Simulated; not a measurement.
# Zn3Se2S: a closer look at a trial structure

Aim: for this structure of Zn3Se2S, see whether it has a gap, which orbitals make up the states near it and how charge is shared, tighten the relaxation, test it by its phonons and locate the band edges and the effective masses.

Program: an electronic-structure code. Level of theory: DFT PBE, scalar-relativistic, plane waves, PAW. These are calculated values, not measurements.

## 1. The starting structure

The structure is trigonal, space group P3m1 (No. 156). Conventional cell: a = 3.986 Å, b = 3.986 Å, c = 9.766 Å, α = 90.00°, β = 90.00°, γ = 120.00°. Zn (site symmetry 3m) is surrounded by 1 S at 2.36 Å and 3 Se at 2.46 Å. Around Zn (site symmetry 3m) lie 4 Se at 2.46 to 2.47 Å. Around Zn (site symmetry 3m) lie 3 S at 2.41 Å and 1 Se at 2.48 Å. Around Se (site symmetry 3m) lie 4 Zn at 2.46 to 2.47 Å. Se (site symmetry 3m) has 4 Zn at 2.46 to 2.48 Å as nearest neighbours. S (site symmetry 3m) is surrounded by 4 Zn at 2.36 to 2.41 Å.

Structure file:

```
CELL_PARAMETERS angstrom
3.98599 0.00000 0.00000
-1.99299 3.45197 0.00000
0.00000 0.00000 9.76559
ATOMIC_POSITIONS crystal
Zn 0.00000 0.00000 0.99049
Zn 0.66667 0.33333 0.33309
Zn 0.33333 0.66667 0.67604
Se 0.66667 0.33333 0.07966
Se 0.33333 0.66667 0.42170
S 0.00000 0.00000 0.74902
```

It is the end of an earlier relaxation with the same method, from a generated guess; it is a trial structure. At a tolerance of 0.02 Å it has space group P3m1 (No. 156); it has 22.39 Å³/atom, an uncorrected energy of -0.74 eV/atom over the elements.

## 2. Bands, states and charges

File input.yaml:

```yaml
crystal:
  lattice:
    - [3.9859881461, 0.0, 0.0]
    - [-1.992994073, 3.4519669937, 0.0]
    - [0.0, 0.0, 9.7655900182]
  atoms:
    - { symbol: Zn, position: [0.0, 0.0, 0.9904876999] }
    - { symbol: Zn, position: [0.6666666667, 0.3333333333, 0.3330911039] }
    - { symbol: Zn, position: [0.3333333333, 0.6666666667, 0.6760394109] }
    - { symbol: Se, position: [0.6666666667, 0.3333333333, 0.0796643422] }
    - { symbol: Se, position: [0.3333333333, 0.6666666667, 0.4216974993] }
    - { symbol: S, position: [0.0, 0.0, 0.7490199439] }
basis:
  ecutwfc: 420
kpoints:
  mp_grid: { grid: [12, 12, 4] }
  band_path:
    path:
      - [[0.0, 0.0, 0.0], [0.5, 0.0, 0.0], [0.33333333, 0.33333333, 0.0], [0.0, 0.0, 0.0], [0.0, 0.0, 0.5], [0.5, 0.0, 0.5], [0.33333333, 0.33333333, 0.5], [0.0, 0.0, 0.5]]
      - [[0.5, 0.0, 0.5], [0.5, 0.0, 0.0]]
      - [[0.33333333, 0.33333333, 0.5], [0.33333333, 0.33333333, 0.0]]
    npoints: 14
hamiltonian:
  xc: pbe
scf:
  occupations: { method: gaussian, width: 0.02 }
  n_extra_bands: 15
output:
  forces: true
  stress: true
  eigenvalues: true
  populations: true
  dos: { projected: true, de: 0.02, nscf_kmesh: { grid: [18, 18, 6] } }
  bader: true
  write_density: true
  write_potential: true
  elf: true
  volumetric_format: npy
```

On the command line:

```
$ dft run input.yaml --threads 1 --pin off --max-ram 2560MiB --backend cpu --events-out ev --progress --plain --runs-dir out
```

Standard output:

```text
Warning: RAYON_NUM_THREADS=1 ignored (pool sized by the plan → 1); use --threads N
scf.n_extra_bands = 15 over 37 filled bands (N_el = 74.0): the run solves 52 bands
Engine: dft, x86_64-unknown-linux-gnu
Pseudopotentials: kind: paw
Pseudopotential: Zn, paw, valence charge 12, recommended cutoff 420 eV (normal), Zn.paw
Pseudopotential: Se, paw, valence charge 16, recommended cutoff 420 eV (normal), Se.paw
Pseudopotential: S, paw, valence charge 6, recommended cutoff 420 eV (normal), S.paw
Functional definition: PBE
  parameter kappa = 0.804
  parameter beta = 0.06672455060314922
  exchange = pbe_x(kappa = kappa, mu = beta*pi^2/3)
  correlation = pbe_c(beta = beta)
Crystal: 6 atoms, lattice volume = 134.370 Å³
Basis set: ecut = 420 eV, 2649 PW (Γ), exchange–correlation on 54×54×144 points (8 copies of the dense FFT grid, shifted against one another)
Bands: 52, of which v1, the nominal top of the filled ones, is band 37 counted from 1 (36 counted from 0)
Symmetry: 6 space group operations
Space group: P3m1 (ITA 156), of the structure as read, at distance tolerance 5.1e-5 Å
k-points: 69 of 576 (time reversal used)
Non-local potential: Zn, projectors of the file, l = 0: 2, l = 1: 2, l = 2: 3, l = 3: 1
Non-local potential: Se, projectors of the file, l = 0: 2, l = 1: 2, l = 2: 3, l = 3: 1
Non-local potential: S, projectors of the file, l = 0: 2, l = 1: 2, l = 2: 2
PAW form: soft (Blöchl's): semilocal exchange-correlation on the pseudo side does not see the compensation charge
PAW one-centre angular grid: Zn, 590 points (default); XC on 64 Gauss nodes
PAW one-centre angular grid: Se, 590 points (default); XC on 64 Gauss nodes
PAW one-centre angular grid: S, 110 points (default); XC on 64 Gauss nodes
Initial density: superposition of atomic densities (neutral atoms: chi_scale 0, normalization atom), corrected by the library's trained network
Initial wavefunctions: pseudopotential atomic-orbital guess
Functional: x = pbe(κ = 0.804, μ = 0.2195149727645171), c = pbe(β = 0.06672455060314922)
SCF iter   1: F=—  HF=-21801.742300 eV  |F-HF|=—  |Δ(HF+E_count)|=         —  Δρ=7.43e-4  dr2=1.15e-3  ethr=1.77e-3  ⟨swp⟩=6.5  Hψ=15577  notcnv=0  defer=152
preconditioner: auto → Resta (q_TF=auto, 2.470 Å⁻¹)  ε∞=4.4  [insulator: Δε(μ)=1.250 eV  Ē_g=12.677 eV  σ=0.020 eV  W_gap=1.00  n_scr=36 (ndim 8)  ℏωp=23.5 eV  f_vac=0.098  D(μ)=0.00/eV (n_scr^D=0)  ε∞_Penn≈4.4]
SCF iter   2: F=—  HF=-21801.742275 eV  |F-HF|=—  |Δ(HF+E_count)|=   2.54e-5  Δρ=5.21e-4  dr2=5.73e-4  ethr=1.55e-6  ⟨swp⟩=2.0  Hψ=6671  notcnv=0  defer=421
SCF iter   3: F=—  HF=-21801.742331 eV  |F-HF|=—  |Δ(HF+E_count)|=   5.61e-5  Δρ=3.59e-4  dr2=1.02e-4  ethr=7.75e-7  ⟨swp⟩=2.0  Hψ=5698  notcnv=0  defer=421
SCF iter   4: F=—  HF=-21801.742249 eV  |F-HF|=—  |Δ(HF+E_count)|=   8.25e-5  Δρ=1.28e-4  dr2=2.81e-5  ethr=1.38e-7  ⟨swp⟩=2.0  Hψ=5480  notcnv=0  defer=421
SCF iter   5: F=—  HF=-21801.742258 eV  |F-HF|=—  |Δ(HF+E_count)|=   9.32e-6  Δρ=6.92e-5  dr2=5.81e-6  ethr=3.80e-8  ⟨swp⟩=2.0  Hψ=5480  notcnv=0  defer=421
SCF iter   6: F=—  HF=-21801.742260 eV  |F-HF|=—  |Δ(HF+E_count)|=   1.84e-6  Δρ=2.44e-5  dr2=1.40e-6  ethr=7.86e-9  ⟨swp⟩=2.0  Hψ=4722  notcnv=0  defer=421
SCF iter   7: F=—  HF=-21801.742261 eV  |F-HF|=—  |Δ(HF+E_count)|=   9.68e-7  Δρ=7.88e-6  dr2=1.05e-7  ethr=1.89e-9  ⟨swp⟩=2.0  Hψ=5473  notcnv=0  defer=421
SCF iter   8: F=-21801.742261 eV  HF=-21801.742261 eV  |F-HF|=2.17e-9  |Δ(HF+E_count)|=   1.57e-7  Δρ=3.30e-6  dr2=1.36e-8  ethr=1.35e-10  ⟨swp⟩=14.2  Hψ=26516  notcnv=0
SCF 1 converged in 8 iterations: F = -21801.742261 eV  dr2 = 1.36e-8
NSCF: frozen V_eff on 129 k-points
NSCF: frozen V_eff on 202 k-points
SCF converged after 8 iterations
Free energy (F): -21801.742261 eV
Harris-Foulkes:  -21801.742261 eV  (|F-HF|=2.17e-9)
Internal energy: -21801.742261 eV  (E = F + TS)
E sigma→0 (E₀):  -21801.742261 eV
Fermi energy:    6.835865 eV
--- Per-component energies (eV) ---
  E_band       = -782.187787
  E_kinetic    = 736.324723
  E_local      = -11380.787648  (includes V_loc(G=0)·N_el)
  E_nonlocal   = 680.247423
  E_hartree    = 5190.445253
  E_xc         = -716.115229
  E_vxc        = -438.402705  (∫ρ·V_xc dr)
  E_paw        = -9908.238306  (= ΣΔE_a)
  E_vpaw       = -760.454860  (= ΣTr[D̂ρ^β])
  E_aug_tail   = -0.002182  (compensation charges beyond the density's cutoff)
  E_ewald      = -6403.616295
  E_smearing   = -0.000000  (= −TS)
  E_closure    = 0.000000  (closes the sum)
  Σ components = -21801.742261   (vs F -21801.742261, Δ=0.00e0)
--- Forces (eV/Å), atoms counted from 1 ---
  atom   1  Zn    -0.00000000     0.00000000    -0.00732701
  atom   2  Zn    -0.00000000     0.00000000     0.00399093
  atom   3  Zn     0.00000000     0.00000000    -0.00195885
  atom   4  Se     0.00000000    -0.00000000    -0.00043155
  atom   5  Se     0.00000000    -0.00000000    -0.00213731
  atom   6  S      0.00000000    -0.00000000     0.00785541
  max |Σ_I F_I| component: 8.38e-6 eV/Å
--- Stress (GPa, compression-positive) ---
       -0.014528       0.000000      -0.000000
       -0.000000      -0.014528       0.000000
       -0.000000       0.000000       0.020526
  P = ⅓ Tr σ = -0.0028 GPa (-0.028 kbar)
--- Band table (eV; the first three rows and the last of 69) ---
  k-point 0: bands = ["-40.5551", "-40.5536", "-40.5519", "-40.5519", "-40.5498", "-40.5498", "-40.5462", "-40.5462", "-40.5436", "-40.5436", "-6.9408", "-6.3978", "-6.3605", "-0.3516", "-0.3516", "-0.3057", "-0.1998", "-0.1998", "-0.1571", "-0.1571", "-0.1147", "-0.0957", "0.0239", "0.0239", "0.1311", "0.1311", "0.1394", "0.1394", "2.1144", "2.2422", "5.0731", "5.0731", "5.6918", "5.6918", "6.0498", "6.2062", "6.2062", "7.4653", "8.8175", "9.1167", "12.0633", "12.0633", "12.1013", "12.6338", "12.6338", "12.8733", "12.8733", "13.4245", "13.8164", "16.4231", "16.8157", "16.9471"]
  k-point 1: bands = ["-40.5551", "-40.5536", "-40.5519", "-40.5519", "-40.5498", "-40.5498", "-40.5462", "-40.5462", "-40.5436", "-40.5436", "-6.8957", "-6.5817", "-6.2187", "-0.3502", "-0.3502", "-0.3088", "-0.2064", "-0.2005", "-0.2005", "-0.1591", "-0.1591", "0.0243", "0.0243", "0.0880", "0.1299", "0.1299", "0.1416", "0.1416", "1.3946", "3.1655", "5.0568", "5.0568", "5.3767", "5.7512", "5.7512", "6.1578", "6.1578", "8.0048", "8.8012", "9.0983", "11.9846", "12.1677", "12.1677", "12.6054", "12.6054", "12.7205", "12.8133", "12.8133", "14.4098", "16.5879", "16.5879", "16.8377"]
  k-point 2: bands = ["-40.5551", "-40.5536", "-40.5519", "-40.5519", "-40.5498", "-40.5498", "-40.5462", "-40.5462", "-40.5436", "-40.5436", "-6.7770", "-6.7582", "-6.1578", "-0.3489", "-0.3489", "-0.3123", "-0.2343", "-0.2012", "-0.2012", "-0.1611", "-0.1611", "0.0248", "0.0248", "0.1291", "0.1291", "0.1434", "0.1434", "0.2547", "1.0212", "4.1812", "4.3588", "5.0419", "5.0419", "5.8269", "5.8269", "6.0917", "6.0917", "8.4710", "8.8432", "8.9666", "11.8806", "12.3155", "12.3212", "12.3212", "12.5679", "12.5679", "12.7098", "12.7098", "14.6634", "16.5039", "16.5039", "16.8364"]
  k-point 68: bands = ["-40.5549", "-40.5534", "-40.5519", "-40.5519", "-40.5499", "-40.5499", "-40.5461", "-40.5461", "-40.5434", "-40.5434", "-6.0000", "-5.9417", "-5.9397", "-0.2316", "-0.1855", "-0.1765", "-0.1197", "-0.1094", "-0.0765", "-0.0042", "0.0349", "0.0785", "0.1101", "0.1164", "0.1164", "0.3157", "0.3436", "0.3731", "1.4009", "1.5704", "1.5751", "3.1496", "3.4888", "3.5088", "4.1173", "4.3818", "4.3819", "10.8572", "10.8962", "11.0009", "11.5331", "11.7960", "11.9086", "12.9513", "13.4417", "13.5747", "14.9556", "15.2260", "15.3570", "15.7926", "16.1109", "16.1864"]
--- Löwdin populations: 6 sites ---
  site symbol       q [e]
     0     Zn     10.7594
     1     Zn     10.7666
     2     Zn     10.7510
     3     Se     17.0407
     4     Se     17.0380
     5      S      7.0624
  spilling = 0.007864 (of n_electrons = 74.000000)
--- Bader charges: 6 sites ---
  site symbol  charge [e]  shift [e]
     0     Zn      0.7732     0.0007
     1     Zn      0.7446     0.0000
     2     Zn      0.8605     0.0007
     3     Se     -0.7489     0.0000
     4     Se     -0.7448     0.0000
     5      S     -0.8846     0.0014
  estimated error of the sums over rays = 3.7e-4 e
```

Run time: 5.9 min. Hardware: 1 thread of AMD EPYC 7R43 (Zen 3), shared host; peak memory 1 GiB.

By site:

```tsv
atom	Löwdin electrons	Bader charge (e)	Bader volume (Å³)
Zn1	10.76	+0.77	15.1
Zn2	10.77	+0.74	15.5
Zn3	10.75	+0.86	15.2
Se4	17.04	-0.75	30.5
Se5	17.04	-0.74	30.5
S6	7.06	-0.88	27.7
```

The Löwdin counts miss 0.58 of the 74 electrons, which the atomic orbitals do not span, so they are no charges.

bands.tsv at the labelled points (eV, zero at the valence-band top; the bands nearest the gap):

```tsv
point	band 34	band 35	band 36	band 37	band 38	band 39	band 40	band 41
Γ	-0.51	-0.16	0.00	0.00	1.26	2.61	2.91	5.86
M	-1.95	-1.84	-1.40	-1.11	3.03	3.46	3.65	3.75
K	-3.02	-1.71	-1.54	-1.46	3.88	3.88	3.95	5.58
Γ	-0.51	-0.16	0.00	0.00	1.26	2.61	2.91	5.86
A	-0.38	-0.38	-0.11	-0.11	2.27	2.64	2.76	5.67
L	-2.21	-1.72	-0.95	-0.88	2.59	3.41	3.68	4.49
H	-2.70	-2.09	-1.82	-1.82	4.65	4.69	4.79	5.33
A	-0.38	-0.38	-0.11	-0.11	2.27	2.64	2.76	5.67
L	-2.21	-1.72	-0.95	-0.88	2.59	3.41	3.68	4.49
M	-1.95	-1.84	-1.40	-1.11	3.03	3.46	3.65	3.75
H	-2.70	-2.09	-1.82	-1.82	4.65	4.69	4.79	5.33
K	-3.02	-1.71	-1.54	-1.46	3.88	3.88	3.95	5.58
```

Highest filled and lowest empty level along the path:

```
distance (1/Å)  highest filled (eV)  lowest empty (eV)
          0.00                 0.00               1.26
          0.26                -0.25               2.31
          0.52                -0.73               3.15
          0.78                -1.06               3.12
          0.99                -1.14               3.10
          1.14                -1.29               3.36
          1.29                -1.37               3.61
          1.44                -1.46               3.88
          1.74                -0.90               4.03
          2.04                -0.37               3.19
          2.34                -0.08               1.77
          2.53                 0.00               1.32
          2.62                -0.04               1.69
          2.72                -0.09               2.09
          2.81                -0.11               2.27
          3.07                -0.22               2.92
          3.33                -0.57               3.00
          3.59                -0.84               2.65
          3.79                -0.97               2.70
          3.94                -1.13               3.32
          4.09                -1.45               4.09
          4.24                -1.82               4.65
          4.54                -1.35               3.92
          4.84                -0.86               3.53
          5.14                -0.17               2.55
          5.32                -0.88               2.60
          5.41                -0.93               2.80
          5.50                -1.02               3.09
          5.59                -1.10               3.04
          5.66                -1.80               4.59
          5.75                -1.66               4.26
          5.85                -1.52               3.98
          5.94                -1.46               3.88
```

Counts of states by energy window (eV from the valence-band top), total and by projection:

```
from  to  total  Zn 4s  Zn 3d  Se 4p  S 3p
  -6  -5   2.88   0.07   2.57   0.09  0.06
  -5  -4   4.06   1.09   0.41   1.53  0.86
  -4  -3   1.45   0.22   0.18   0.51  0.41
  -3  -2   4.75   0.15   0.31   2.36  1.70
  -2  -1   5.33   0.07   0.32   3.35  1.35
  -1   0   2.26   0.01   0.15   1.70  0.33
   0   1   0.00   0.00   0.00   0.00  0.00
   1   2   0.03   0.02   0.00   0.00  0.00
   2   3   0.55   0.29   0.00   0.07  0.05
   3   4   3.55   1.29   0.01   0.44  0.27
   4   5   3.28   1.00   0.01   0.47  0.18
   5   6   3.63   0.40   0.01   0.23  0.10
   6   7   4.41   0.12   0.01   0.12  0.05
```

Below -6 eV lie 53 or so more states.

Density in a lattice plane of the grid's cell (edges 3.99 and 9.77 Å, at 0.000 of the third edge), which holds Zn and S.

Ten even steps from '0' (0.01 e/Å³) to '9' (41.75 e/Å³):
```
2000000000
0000000000
0000000000
0000000000
0000000000
0000000000
0000000000
0000000000
0000000000
0000000000
0000000000
0000000000
0000000000
0000000000
0000000000
0000000000
0000000000
0000000000
0000000000
9100000001
```
Columns run along the first of these edges and rows up along the second, over one cell in 10 and 20 even steps from the bottom left corner. Atoms in the plane (fractional): Zn at (0.00, 0.99), S at (0.00, 0.75).

ELF in the same plane.

Ten even steps from ' ' (0.00) to '@' (0.86):
```
    ::..::::::..::  
::::::..      ..::::
@@@@##--      --##@@
##@@@@**::  ::**@@@@
  ==@@%%::..::%%@@==
**@@@@**::..::**@@@@
@@@@##--......--##@@
==--::..........::--
      ..::--::..    
      --******--    
    ::++##%%##++::  
    ::**##%%##**::  
    ::==========::  
    ..::::::::::..  
      ..........    
      ..::--::..    
......==******==....
::..::**######**::..
  ..::++##%%##++::..
    ..::******::..  
```
Columns run along the first of these edges and rows up along the second, over one cell in 10 and 20 even steps from the bottom left corner. Atoms in the plane (fractional): Zn at (0.00, 0.99), S at (0.00, 0.75).

Both are smooth fields of the valence electrons: close to the nuclei they are not physical.

Maxima of ELF outside the ion cores: 0.90 in the shell around S, 0.8 Å from S; 0.89 on the S–Zn line, 0.9 Å from S; 0.83 on the Se–Zn line, 0.9 Å from Se.

## 3. Tight relaxation for the response runs, on the response runs' mesh and smearing

File input.yaml:

```yaml
crystal:
  lattice:
    - [3.9859881461, 0.0, 0.0]
    - [-1.992994073, 3.4519669937, 0.0]
    - [0.0, 0.0, 9.7655900182]
  atoms:
    - { symbol: Zn, position: [0.0, 0.0, 0.9904876999] }
    - { symbol: Zn, position: [0.6666666667, 0.3333333333, 0.3330911039] }
    - { symbol: Zn, position: [0.3333333333, 0.6666666667, 0.6760394109] }
    - { symbol: Se, position: [0.6666666667, 0.3333333333, 0.0796643422] }
    - { symbol: Se, position: [0.3333333333, 0.6666666667, 0.4216974993] }
    - { symbol: S, position: [0.0, 0.0, 0.7490199439] }
basis:
  ecutwfc: 420
kpoints:
  mp_grid: { grid: [12, 12, 4] }
hamiltonian:
  xc: pbe
scf:
  occupations: { method: fixed }
output:
  forces: true
  stress: true
  eigenvalues: true
relax:
  adjacent_minimum: "off"
  f_tol: 0.001
  max_steps: 60
  cell: { stress_tol: 0.01 }
```

On the command line:

```
$ dft run input.yaml --threads 1 --pin off --max-ram 2560MiB --backend cpu --events-out ev --progress --plain --runs-dir out
```

Standard output, shortened:

```text
Warning: RAYON_NUM_THREADS=1 ignored (pool sized by the plan → 1); use --threads N
[...]
[... 5 set-up lines as earlier in the session ...]
[...]
Crystal: 6 atoms, lattice volume = 134.370 Å³
Basis set: ecut = 420 eV, 2649 PW (Γ), exchange–correlation on 54×54×144 points (8 copies of the dense FFT grid, shifted against one another)
Bands: 45, of which v1, the nominal top of the filled ones, is band 37 counted from 1 (36 counted from 0)
[... 2 set-up lines as earlier in the session ...]
k-points: 69 of 576 (time reversal used)
[...]
--- Band table (eV; the first three rows and the last of 69) ---
[...]
--- Relaxed structure (3 steps of the walk, 3 accepted, 1 SCFs on fresh bases) ---
  F+E_penalty+E_count = -21801.74227441 eV   max|allowed force component| = 6.285e-4 eV/Å   (the final SCF, on the basis selected at the relaxed cell)
  cell:  # Å, volume = 134.3653 Å³
    - [3.985181096849535, -2.8861644898220903e-11, 8.709207109775929e-20]
    - [-1.9925905483997723, 3.4512680685676616, -6.531905332335405e-20]
    - [2.133738056917791e-19, -6.159571207883786e-20, 9.769231687022573]
  atoms:
    - { symbol: Zn, position: [-2.3956564981092963e-20, 9.582625992460727e-21, 0.9903961698478418] }
    - { symbol: Zn, position: [0.6666666666666666, 0.33333333333333337, 0.33309808900481946] }
    - { symbol: Zn, position: [0.3333333333333333, 0.6666666666666669, 0.6759896540511988] }
    - { symbol: Se, position: [0.6666666666666666, 0.33333333333333337, 0.0796955807833445] }
    - { symbol: Se, position: [0.3333333333333333, 0.6666666666666669, 0.42171831409349103] }
    - { symbol: S, position: [2.1527242202980678e-20, -8.610896881212948e-21, 0.7491021923193046] }
```

Wall time 3.1 min (1 thread of AMD EPYC 7R43 (Zen 3), shared host); peak memory 0.63 GiB.

Relaxation path:

```csv
step,E - E(step 1) (eV/cell),largest force component (eV/Å),pressure (GPa),volume (Å³)
1,0.0000,0.0078,0.00,134.37
2,0.0000,0.0032,0.00,134.37
3,0.0000,0.0006,0.00,134.37
4,0.0000,0.0006,0.00,134.37
```

Step 1 is the start. Step 4 repeats the geometry before it on a plane-wave basis chosen anew for that cell, so its energy need not be comparable with the rows above.

|  | before | after | change |
| --- | --- | --- | --- |
| a (Å) | 3.986 | 3.985 | 0.0 % |
| b (Å) | 3.986 | 3.985 | 0.0 % |
| c (Å) | 9.766 | 9.769 | 0.0 % |
| volume (Å³/atom) | 22.39 | 22.39 | 0.0 % |
| shortest distance (Å) | 2.358 | 2.357 | 0.0 % |
| space group (0.01 Å) | P3m1 | P3m1 | same |

Forces and stress were held to the start's 6 operations: a distortion of lower symmetry was not tested.

## 4. A run with other settings

File input.yaml:

```yaml
crystal:
  lattice:
    - [3.9851810968, 0.0, 0.0]
    - [-1.9925905484, 3.4512680686, 0.0]
    - [0.0, 0.0, 9.769231687]
  atoms:
    - { symbol: Zn, position: [0.0, 0.0, 0.9903961698] }
    - { symbol: Zn, position: [0.6666666667, 0.3333333333, 0.333098089] }
    - { symbol: Zn, position: [0.3333333333, 0.6666666667, 0.6759896541] }
    - { symbol: Se, position: [0.6666666667, 0.3333333333, 0.0796955808] }
    - { symbol: Se, position: [0.3333333333, 0.6666666667, 0.4217183141] }
    - { symbol: S, position: [0.0, 0.0, 0.7491021923] }
basis:
  ecutwfc: 420
kpoints:
  mp_grid: { grid: [12, 12, 4] }
hamiltonian:
  xc: pbe
scf:
  occupations: { method: fixed }
  max_iter: 80
output:
  forces: true
  eigenvalues: true
  stress: true
```

On the command line:

```
$ dft run input.yaml --threads 1 --pin off --max-ram 2560MiB --backend cpu --events-out ev --progress --plain --runs-dir out
```

Standard output, shortened:

```text
Warning: RAYON_NUM_THREADS=1 ignored (pool sized by the plan → 1); use --threads N
[...]
[... 5 set-up lines as earlier in the session ...]
[...]
Crystal: 6 atoms, lattice volume = 134.365 Å³
Basis set: ecut = 420 eV, 2649 PW (Γ), exchange–correlation on 54×54×144 points (8 copies of the dense FFT grid, shifted against one another)
Bands: 45, of which v1, the nominal top of the filled ones, is band 37 counted from 1 (36 counted from 0)
[... 2 set-up lines as earlier in the session ...]
k-points: 69 of 576 (time reversal used)
[...]
SCF iter   1: F=—  HF=-21801.742585 eV  |F-HF|=—  |Δ(HF+E_count)|=         —  Δρ=8.01e-4  dr2=1.42e-3  ethr=1.77e-3  ⟨swp⟩=5.1  Hψ=11153  notcnv=0  defer=400
[...]
SCF iter   7: F=-21801.742274 eV  HF=-21801.742274 eV  |F-HF|=6.44e-8  |Δ(HF+E_count)|=   7.83e-7  Δρ=7.60e-6  dr2=9.14e-8  ethr=1.35e-10  ⟨swp⟩=9.9  Hψ=17319  notcnv=0
[...]
SCF converged after 7 iterations
Free energy (F): -21801.742274 eV
[...]
E sigma→0 (E₀):  -21801.742274 eV
Fermi energy:    6.208397 eV
[...]
--- Forces (eV/Å), atoms counted from 1 ---
  atom   1  Zn    -0.00000000     0.00000000    -0.00062374
  atom   2  Zn     0.00000000     0.00000000    -0.00013696
  atom   3  Zn    -0.00000000     0.00000000    -0.00028574
  atom   4  Se     0.00000000    -0.00000000     0.00046534
  atom   5  Se     0.00000000    -0.00000000     0.00015284
  atom   6  S     -0.00000000    -0.00000000     0.00042243
[...]
--- Stress (GPa, compression-positive) ---
        0.000755      -0.000000      -0.000000
        0.000000       0.000755      -0.000000
       -0.000000       0.000000      -0.002067
  P = ⅓ Tr σ = -0.0002 GPa (-0.002 kbar)
--- Band table (eV; the first three rows and the last of 69) ---
[...]
```

Run time: 39 s. Hardware: 1 thread of AMD EPYC 7R43 (Zen 3), shared host; peak memory 0.59 GiB.

(Part 1 of 2 ends here.)
